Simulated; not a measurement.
# Si13C13 zinc blende bond sphere (C13H30Si13): one molecule under many settings, part 2 of 2

Gaussian basis; the settings change from run to run.

### 4 wPBEh/STO-3G

Set apart from the defaults: charge +1, multiplicity 2, atoms shaken by 0.15 Å.

Contents of in.yaml:

```yaml
crystal:
  periodic: [false, false, false]
  atoms:
    - {symbol: Si, position_ang: [-1.844734, -1.427975, -0.701470]}
    - {symbol: Si, position_ang: [-1.852963, 0.845434, -2.883641]}
    - {symbol: Si, position_ang: [-3.873423, 0.595404, -0.577177]}
    - {symbol: Si, position_ang: [-1.654073, 0.661379, 1.568137]}
    - {symbol: Si, position_ang: [-1.385648, 2.918084, -0.715462]}
    - {symbol: Si, position_ang: [0.686817, -1.575441, -2.814705]}
    - {symbol: Si, position_ang: [0.562375, -3.919825, -0.452562]}
    - {symbol: Si, position_ang: [0.361394, -1.910553, 1.683095]}
    - {symbol: Si, position_ang: [2.955780, -1.454715, -0.422371]}
    - {symbol: Si, position_ang: [0.517535, 0.670727, -0.532466]}
    - {symbol: Si, position_ang: [0.413873, 2.875987, 1.467499]}
    - {symbol: Si, position_ang: [2.707006, 0.648640, 1.563948]}
    - {symbol: Si, position_ang: [0.604963, 0.489106, 3.717364]}
    - {symbol: C, position_ang: [-2.726280, -0.616342, -1.881678]}
    - {symbol: C, position_ang: [-0.407641, -2.261367, -1.452850]}
    - {symbol: C, position_ang: [-0.527123, -0.540800, -3.940969]}
    - {symbol: C, position_ang: [-0.556739, -0.352593, 0.315487]}
    - {symbol: C, position_ang: [-0.726384, 1.608157, -1.531722]}
    - {symbol: C, position_ang: [-2.973929, 1.538133, 0.665573]}
    - {symbol: C, position_ang: [-0.639023, 1.625859, 2.573471]}
    - {symbol: C, position_ang: [-0.460871, 3.733658, 0.580784]}
    - {symbol: C, position_ang: [1.800504, -0.525515, -1.643673]}
    - {symbol: C, position_ang: [1.515050, -3.068346, 0.488476]}
    - {symbol: C, position_ang: [1.684708, -0.583112, 2.808690]}
    - {symbol: C, position_ang: [3.694412, -0.216172, 0.418373]}
    - {symbol: C, position_ang: [1.651218, 1.713308, 0.473995]}
    - {symbol: H, position_ang: [-2.662634, -2.541377, 0.271727]}
    - {symbol: H, position_ang: [-2.634662, 1.929795, -3.775221]}
    - {symbol: H, position_ang: [-4.762522, -0.297802, 0.448743]}
    - {symbol: H, position_ang: [-4.785208, 1.498062, -1.328957]}
    - {symbol: H, position_ang: [-2.284040, -0.442124, 2.396843]}
    - {symbol: H, position_ang: [-2.451168, 3.445318, -1.494210]}
    - {symbol: H, position_ang: [1.483646, -2.712474, -3.788377]}
    - {symbol: H, position_ang: [-0.289099, -4.721796, 0.324657]}
    - {symbol: H, position_ang: [1.504231, -4.776767, -1.338174]}
    - {symbol: H, position_ang: [-0.307779, -2.830614, 2.339023]}
    - {symbol: H, position_ang: [3.770161, -2.695116, -1.658600]}
    - {symbol: H, position_ang: [1.265747, 3.830256, 2.286858]}
    - {symbol: H, position_ang: [3.440143, 1.748571, 2.690018]}
    - {symbol: H, position_ang: [-0.141178, -0.261015, 4.780587]}
    - {symbol: H, position_ang: [1.203910, 1.254762, 4.873159]}
    - {symbol: H, position_ang: [-3.226044, -1.033879, -2.367458]}
    - {symbol: H, position_ang: [-0.942645, -3.307029, -2.296568]}
    - {symbol: H, position_ang: [-1.034285, -1.270612, -4.404728]}
    - {symbol: H, position_ang: [-0.006723, 0.101462, -4.543667]}
    - {symbol: H, position_ang: [0.295742, 2.241230, -2.382274]}
    - {symbol: H, position_ang: [-3.228042, 2.170372, 1.259711]}
    - {symbol: H, position_ang: [-1.170548, 2.533196, 3.413413]}
    - {symbol: H, position_ang: [-1.132058, 4.577125, 1.182743]}
    - {symbol: H, position_ang: [0.027741, 4.526999, 0.088530]}
    - {symbol: H, position_ang: [2.279660, 0.419451, -2.154934]}
    - {symbol: H, position_ang: [2.344794, -3.250466, 1.193381]}
    - {symbol: H, position_ang: [2.272126, -0.946524, 3.470904]}
    - {symbol: H, position_ang: [4.374464, -1.198447, 1.146849]}
    - {symbol: H, position_ang: [4.560386, 0.160474, -0.108551]}
    - {symbol: H, position_ang: [2.268308, 2.272114, -0.083211]}
basis:
  gaussian: {orbitals: STO-3G}
total_charge: 1
magnetization: {spin_polarized: true, initial_magnetization: 1}
hamiltonian: {xc: {name: wPBEh}}
scf: {omitted_lower_state_checks: [starts]}
output: {forces: true}
```

Launch:

```sh
dft run in.yaml --threads 2 --pin off --events-out ev --progress --plain --max-ram 32768MiB --backend cuda --devices 0, --max-vram 18GiB
```

The program printed:

```text
Functional definition: wPBEh
  name "wPBEh"
  cite "Heyd, Scuseria & Ernzerhof, J. Chem. Phys. 118, 8207 (2003) doi:10.1063/1.1564060"
  cite "Krukau, Vydrov, Izmaylov & Scuseria, J. Chem. Phys. 125, 224106 (2006) doi:10.1063/1.2404663"
  cite "Heyd & Scuseria, J. Chem. Phys. 120, 7274 (2004) doi:10.1063/1.1668634"
  cite "Ernzerhof & Perdew, J. Chem. Phys. 109, 3313 (1998) doi:10.1063/1.476928"
  cite "Perdew, Burke & Ernzerhof, Phys. Rev. Lett. 77, 3865 (1996) doi:10.1103/PhysRevLett.77.3865"
  parent pbe
  parameter a = 0.25
  parameter omega = 0.11/bohr
  exchange = wpbe_x - a*pbe_x_sr(omega) + a*exact_x_sr(omega)
  correlation = pbe_c
these checks for a lower state are left out or cut short: starts
2723 factors; integrals over basis functions are off by at most 5.6e-5 eV
293 factors; integrals over basis functions are off by at most 1.9e-7 eV
mean field evaluation 1: about -114936.1258 eV, gradient 5.2e1 eV
mean field evaluation 2: about -114890.0625 eV, gradient 8.8e1 eV
mean field evaluation 4: about -114953.6278 eV, gradient 6.5e0 eV
mean field evaluation 8: about -114954.2162 eV, gradient 1.7e0 eV
mean field evaluation 16: about -114954.0925 eV, gradient 3.7e-2 eV
mean field evaluation 32: about -114954.0925 eV, gradient 9.4e-5 eV
mean field -114954.09254128 eV, -4224.4849822096 hartree, gradient 2.2e-5 eV, S^2 0.762544; 0 other end points of the search recorded, 0 dependent functions left out
the calculation of the forces begins
reference -114954.09259387 eV, -4224.4849841421 hartree; 145, 144 occupied and 67, 68 virtual orbitals, 2723 factors
Total energy: -114954.09259387 eV, -4224.4849841421 hartree
Atom 0 at    -1.844734    -1.427975    -0.701470 Å, force     3.985744    -4.740224     5.556049 eV/Å
Atom 1 at    -1.852963     0.845434    -2.883641 Å, force     2.402534    -4.366590    -1.429991 eV/Å
Atom 2 at    -3.873423     0.595404    -0.577177 Å, force    -3.300839    -2.721482    -0.063791 eV/Å
Atom 3 at    -1.654073     0.661379     1.568137 Å, force    -2.352048    -4.593158    -0.977671 eV/Å
Atom 4 at    -1.385648     2.918084    -0.715462 Å, force    -6.217076     0.818580     3.362931 eV/Å
Atom 5 at     0.686817    -1.575441    -2.814705 Å, force     0.698842     0.130833    -0.538302 eV/Å
Atom 6 at     0.562375    -3.919825    -0.452562 Å, force    -3.740058    -2.625619    -9.068514 eV/Å
Atom 7 at     0.361394    -1.910553     1.683095 Å, force     6.255586     6.701127    -4.794235 eV/Å
Atom 8 at     2.955780    -1.454715    -0.422371 Å, force    -6.005774    -9.185729    -8.531240 eV/Å
Atom 9 at     0.517535     0.670727    -0.532466 Å, force     3.775818    -1.732467    -3.993753 eV/Å
Atom 10 at     0.413873     2.875987     1.467499 Å, force    11.978633   -10.021049    12.017102 eV/Å
Atom 11 at     2.707006     0.648640     1.563948 Å, force    -0.904040     3.198765     6.686124 eV/Å
Atom 12 at     0.604963     0.489106     3.717364 Å, force    -3.790979     3.060470     4.077542 eV/Å
Atom 13 at    -2.726280    -0.616342    -1.881678 Å, force    11.014425    20.970042    14.220110 eV/Å
Atom 14 at    -0.407641    -2.261367    -1.452850 Å, force    -0.291170   -10.714931    -4.386268 eV/Å
Atom 15 at    -0.527123    -0.540800    -3.940969 Å, force     0.224704     3.598039     6.979345 eV/Å
Atom 16 at    -0.556739    -0.352593     0.315487 Å, force    -3.961684    -5.282901     6.590598 eV/Å
Atom 17 at    -0.726384     1.608157    -1.531722 Å, force     6.440947    -0.077098    -7.326425 eV/Å
Atom 18 at    -2.973929     1.538133     0.665573 Å, force     8.196297    -7.006490    -9.543326 eV/Å
Atom 19 at    -0.639023     1.625859     2.573471 Å, force     3.514103     6.188419     5.946837 eV/Å
Atom 20 at    -0.460871     3.733658     0.580784 Å, force   -11.954300    13.045591    -7.196145 eV/Å
Atom 21 at     1.800504    -0.525515    -1.643673 Å, force    -0.795666     3.257022    -0.684428 eV/Å
Atom 22 at     1.515050    -3.068346     0.488476 Å, force     8.278001    11.693243     8.546303 eV/Å
Atom 23 at     1.684708    -0.583112     2.808690 Å, force    -5.259461     2.169147   -10.254184 eV/Å
Atom 24 at     3.694412    -0.216172     0.418373 Å, force     8.458787    -3.939815     5.270773 eV/Å
Atom 25 at     1.651218     1.713308     0.473995 Å, force    -5.000002    -1.035680     3.806401 eV/Å
Atom 26 at    -2.662634    -2.541377     0.271727 Å, force     1.643965     2.821501    -2.198953 eV/Å
Atom 27 at    -2.634662     1.929795    -3.775221 Å, force     1.214982    -2.058181     1.837114 eV/Å
Atom 28 at    -4.762522    -0.297802     0.448743 Å, force     1.459864     1.302756    -2.373494 eV/Å
Atom 29 at    -4.785208     1.498062    -1.328957 Å, force     0.598239    -0.662395     0.282611 eV/Å
Atom 30 at    -2.284040    -0.442124     2.396843 Å, force     0.413181     0.978951    -0.782952 eV/Å
Atom 31 at    -2.451168     3.445318    -1.494210 Å, force    -0.272350     1.229773    -0.227839 eV/Å
Atom 32 at     1.483646    -2.712474    -3.788377 Å, force    -1.772348     2.547757     2.380864 eV/Å
Atom 33 at    -0.289099    -4.721796     0.324657 Å, force    -1.106703    -0.738833     0.379349 eV/Å
Atom 34 at     1.504231    -4.776767    -1.338174 Å, force    -1.891354     0.938534     0.674536 eV/Å
Atom 35 at    -0.307779    -2.830614     2.339023 Å, force    -3.055212    -2.527465     2.686499 eV/Å
Atom 36 at     3.770161    -2.695116    -1.658600 Å, force    -1.321922     3.226180     3.286010 eV/Å
Atom 37 at     1.265747     3.830256     2.286858 Å, force    -0.874913    -1.225453    -0.521053 eV/Å
Atom 38 at     3.440143     1.748571     2.690018 Å, force    -1.375991    -2.791828    -2.929512 eV/Å
Atom 39 at    -0.141178    -0.261015     4.780587 Å, force    -0.269016    -0.140614    -1.744863 eV/Å
Atom 40 at     1.203910     1.254762     4.873159 Å, force     0.357275     0.215106    -1.985098 eV/Å
Atom 41 at    -3.226044    -1.033879    -2.367458 Å, force   -16.349500   -13.440161   -15.376142 eV/Å
Atom 42 at    -0.942645    -3.307029    -2.296568 Å, force     1.086486     3.878839     2.848406 eV/Å
Atom 43 at    -1.034285    -1.270612    -4.404728 Å, force    -2.902699    -2.772449    -2.828885 eV/Å
Atom 44 at    -0.006723     0.101462    -4.543667 Å, force     1.795074     1.581956    -2.762872 eV/Å
Atom 45 at     0.295742     2.241230    -2.382274 Å, force    -3.909642    -1.914950     2.891342 eV/Å
Atom 46 at    -3.228042     2.170372     1.259711 Å, force    -5.172055     9.602476     7.620401 eV/Å
Atom 47 at    -1.170548     2.533196     3.413413 Å, force     1.592420    -4.122647    -3.280677 eV/Å
Atom 48 at    -1.132058     4.577125     1.182743 Å, force     1.235548    -3.455094    -1.404172 eV/Å
Atom 49 at     0.027741     4.526999     0.088530 Å, force     1.856075     0.899750    -1.313710 eV/Å
Atom 50 at     2.279660     0.419451    -2.154934 Å, force    -0.105037    -2.450146     0.729875 eV/Å
Atom 51 at     2.344794    -3.250466     1.193381 Å, force    -0.629253    -1.638182    -0.342089 eV/Å
Atom 52 at     2.272126    -0.946524     3.470904 Å, force     5.276397    -3.997650     5.043039 eV/Å
Atom 53 at     4.374464    -1.198447     1.146849 Å, force    -1.983991     4.217371    -1.855781 eV/Å
Atom 54 at     4.560386     0.160474    -0.108551 Å, force     0.027424     1.074094    -0.220102 eV/Å
Atom 55 at     2.268308     2.272114    -0.083211 Å, force     2.783734     2.632958    -2.783691 eV/Å
Dipole moment:    -0.087292     1.033902    -0.516914 e Å
Checks for a lower state left out: starts
```

Wall time 17 s (1 × H100 (card shared with other runs) with 2 threads of AMD EPYC 7R13, shared host); peak host memory 2.1 GiB.

Largest force 27.627 eV/Å, ⟨S²⟩ 0.763.

### 5 r2SCANh/def2-SVP

Options: atoms shaken by 0.03 Å, density fitting with def2-universal-jkfit, the search for lower states set to off.

Contents of in.yaml:

```yaml
crystal:
  periodic: [false, false, false]
  atoms:
    - {symbol: Si, position_ang: [-1.601475, -1.677441, -0.549876]}
    - {symbol: Si, position_ang: [-1.655569, 0.604344, -2.831360]}
    - {symbol: Si, position_ang: [-3.862718, 0.518030, -0.571922]}
    - {symbol: Si, position_ang: [-1.661369, 0.542955, 1.622725]}
    - {symbol: Si, position_ang: [-1.644855, 2.805297, -0.591032]}
    - {symbol: Si, position_ang: [0.600800, -1.640760, -2.805369]}
    - {symbol: Si, position_ang: [0.535677, -3.833417, -0.547210]}
    - {symbol: Si, position_ang: [0.601005, -1.710027, 1.676238]}
    - {symbol: Si, position_ang: [2.746496, -1.652198, -0.560969]}
    - {symbol: Si, position_ang: [0.543227, 0.579771, -0.587446]}
    - {symbol: Si, position_ang: [0.574747, 2.802778, 1.655870]}
    - {symbol: Si, position_ang: [2.792705, 0.537362, 1.647265]}
    - {symbol: Si, position_ang: [0.619971, 0.558283, 3.779503]}
    - {symbol: C, position_ang: [-2.669762, -0.513520, -1.638008]}
    - {symbol: C, position_ang: [-0.589444, -2.706251, -1.600798]}
    - {symbol: C, position_ang: [-0.503642, -0.563227, -3.812828]}
    - {symbol: C, position_ang: [-0.546672, -0.523928, 0.538018]}
    - {symbol: C, position_ang: [-0.569593, 1.645868, -1.638174]}
    - {symbol: C, position_ang: [-2.756705, 1.632519, 0.519438]}
    - {symbol: C, position_ang: [-0.493148, 1.701341, 2.694072]}
    - {symbol: C, position_ang: [-0.483070, 3.846195, 0.526490]}
    - {symbol: C, position_ang: [1.585066, -0.613685, -1.591776]}
    - {symbol: C, position_ang: [1.669710, -2.730781, 0.506382]}
    - {symbol: C, position_ang: [1.576319, -0.484899, 2.717690]}
    - {symbol: C, position_ang: [3.816092, -0.548858, 0.562798]}
    - {symbol: C, position_ang: [1.597210, 1.581058, 0.584926]}
    - {symbol: H, position_ang: [-2.556607, -2.513941, 0.249160]}
    - {symbol: H, position_ang: [-2.453867, 1.444938, -3.579315]}
    - {symbol: H, position_ang: [-4.697925, -0.296727, 0.309768]}
    - {symbol: H, position_ang: [-4.762174, 1.434848, -1.400831]}
    - {symbol: H, position_ang: [-2.519139, -0.279641, 2.490737]}
    - {symbol: H, position_ang: [-2.529492, 3.680628, -1.438002]}
    - {symbol: H, position_ang: [1.428589, -2.540943, -3.628938]}
    - {symbol: H, position_ang: [-0.311201, -4.734780, 0.280786]}
    - {symbol: H, position_ang: [1.387220, -4.767578, -1.437494]}
    - {symbol: H, position_ang: [-0.293256, -2.526825, 2.513153]}
    - {symbol: H, position_ang: [3.563487, -2.581925, -1.419801]}
    - {symbol: H, position_ang: [1.383096, 3.649210, 2.477706]}
    - {symbol: H, position_ang: [3.697253, 1.433726, 2.521563]}
    - {symbol: H, position_ang: [-0.300644, -0.301040, 4.724106]}
    - {symbol: H, position_ang: [1.451809, 1.425679, 4.721937]}
    - {symbol: H, position_ang: [-3.362822, -1.227010, -2.278123]}
    - {symbol: H, position_ang: [-1.142100, -3.327615, -2.233819]}
    - {symbol: H, position_ang: [-1.202327, -1.170906, -4.524117]}
    - {symbol: H, position_ang: [0.071176, 0.061036, -4.564580]}
    - {symbol: H, position_ang: [0.088857, 2.253638, -2.299219]}
    - {symbol: H, position_ang: [-3.378985, 2.267885, 1.161484]}
    - {symbol: H, position_ang: [-1.125802, 2.259514, 3.308603]}
    - {symbol: H, position_ang: [-1.199068, 4.514444, 1.191018]}
    - {symbol: H, position_ang: [0.064361, 4.515801, -0.078512]}
    - {symbol: H, position_ang: [2.261933, 0.003812, -2.294933]}
    - {symbol: H, position_ang: [2.326613, -3.394438, 1.183801]}
    - {symbol: H, position_ang: [2.263721, -1.165982, 3.392093]}
    - {symbol: H, position_ang: [4.500990, -1.213989, 1.095442]}
    - {symbol: H, position_ang: [4.494448, 0.074578, -0.047010]}
    - {symbol: H, position_ang: [2.259706, 2.257298, -0.111263]}
basis:
  gaussian: {orbitals: def2-SVP, fitting: {mean_field: def2-universal-jkfit}}
hamiltonian: {xc: {name: r2SCANh}}
scf: {lower_state_search: off}
```

Launched as before.

The program printed:

```text
Functional definition: r2SCANh
  name "r2SCANh"
  cite "Bursch, Neugebauer, Ehlert & Grimme, J. Chem. Phys. 156, 134105 (2022) doi:10.1063/5.0086040"
  cite "Furness, Kaplan, Ning, Perdew & Sun, J. Phys. Chem. Lett. 11, 8208 (2020) doi:10.1021/acs.jpclett.0c02405"
  cite "Furness, Kaplan, Ning, Perdew & Sun, J. Phys. Chem. Lett. 11, 9248 (2020) doi:10.1021/acs.jpclett.0c03077"
  parent r2scan
  parameter a = 0.1
  parameter k0 = 0.174
  parameter k1 = 0.065
  parameter a1 = 4.9479
  exchange = (1 - a)*r2scan_x(k0 = k0, k1 = k1, a1 = a1) + a*exact_x
  correlation = r2scan_c
these checks for a lower state are left out or cut short: stability, starts, cluster_reference, orbital_swaps, neighbouring_geometries, increment
3179 factors; integrals over basis functions are off by at most 3.3e-1 eV
mean field evaluation 1: about -116282.1802 eV, gradient 1.4e2 eV
mean field evaluation 2: about -116210.6788 eV, gradient 2.1e2 eV
mean field evaluation 4: about -116329.2775 eV, gradient 1.2e1 eV
mean field evaluation 8: about -116329.6497 eV, gradient 8.4e-1 eV
mean field evaluation 16: about -116329.6517 eV, gradient 4.7e-4 eV
mean field -116329.65167035 eV, -4275.0358478155 hartree, gradient 4.8e-6 eV, S^2 0.000000; 0 other end points of the search recorded, 0 dependent functions left out
reference -116329.65169130 eV, -4275.0358485853 hartree; 145, 145 occupied and 421, 421 virtual orbitals, 3179 factors
Total energy: -116329.65169130 eV, -4275.0358485853 hartree
Checks for a lower state left out: stability, starts, cluster_reference, orbital_swaps, neighbouring_geometries, increment
```

It took 11 s on 1 × H100 (card shared with other runs) with 2 threads of AMD EPYC 7R13, shared host; peak host memory 1.1 GiB.

### 6 All runs side by side

| level | charge | multiplicity | geometry | functions | energy (eV) | time |
| --- | --- | --- | --- | --- | --- | --- |
| RPA/6-31G* | -1 | 2 | relaxed, point charge | 502 | -116194.967 | 21 s |
| PBE0/6-31G* | 0 | 1 | relaxed | 502 | -116325.714 | 13 s |
| wPBEh/STO-3G | 1 | 2 | shaken | 212 | -114954.093 | 17 s |
| r2SCANh/def2-SVP | 0 | 1 | shaken | 566 | -116329.652 | 11 s |

### 7 Summary of results

This closing draws on all 2 parts.

```
quantity                   value
    runs                       4
quickest  r2SCANh/def2-SVP, 11 s
 slowest        RPA/6-31G*, 21 s
```

What this shows: The runs differ in state or geometry as well as level, so their energies can't be set against each other. The times lie within a factor of two.
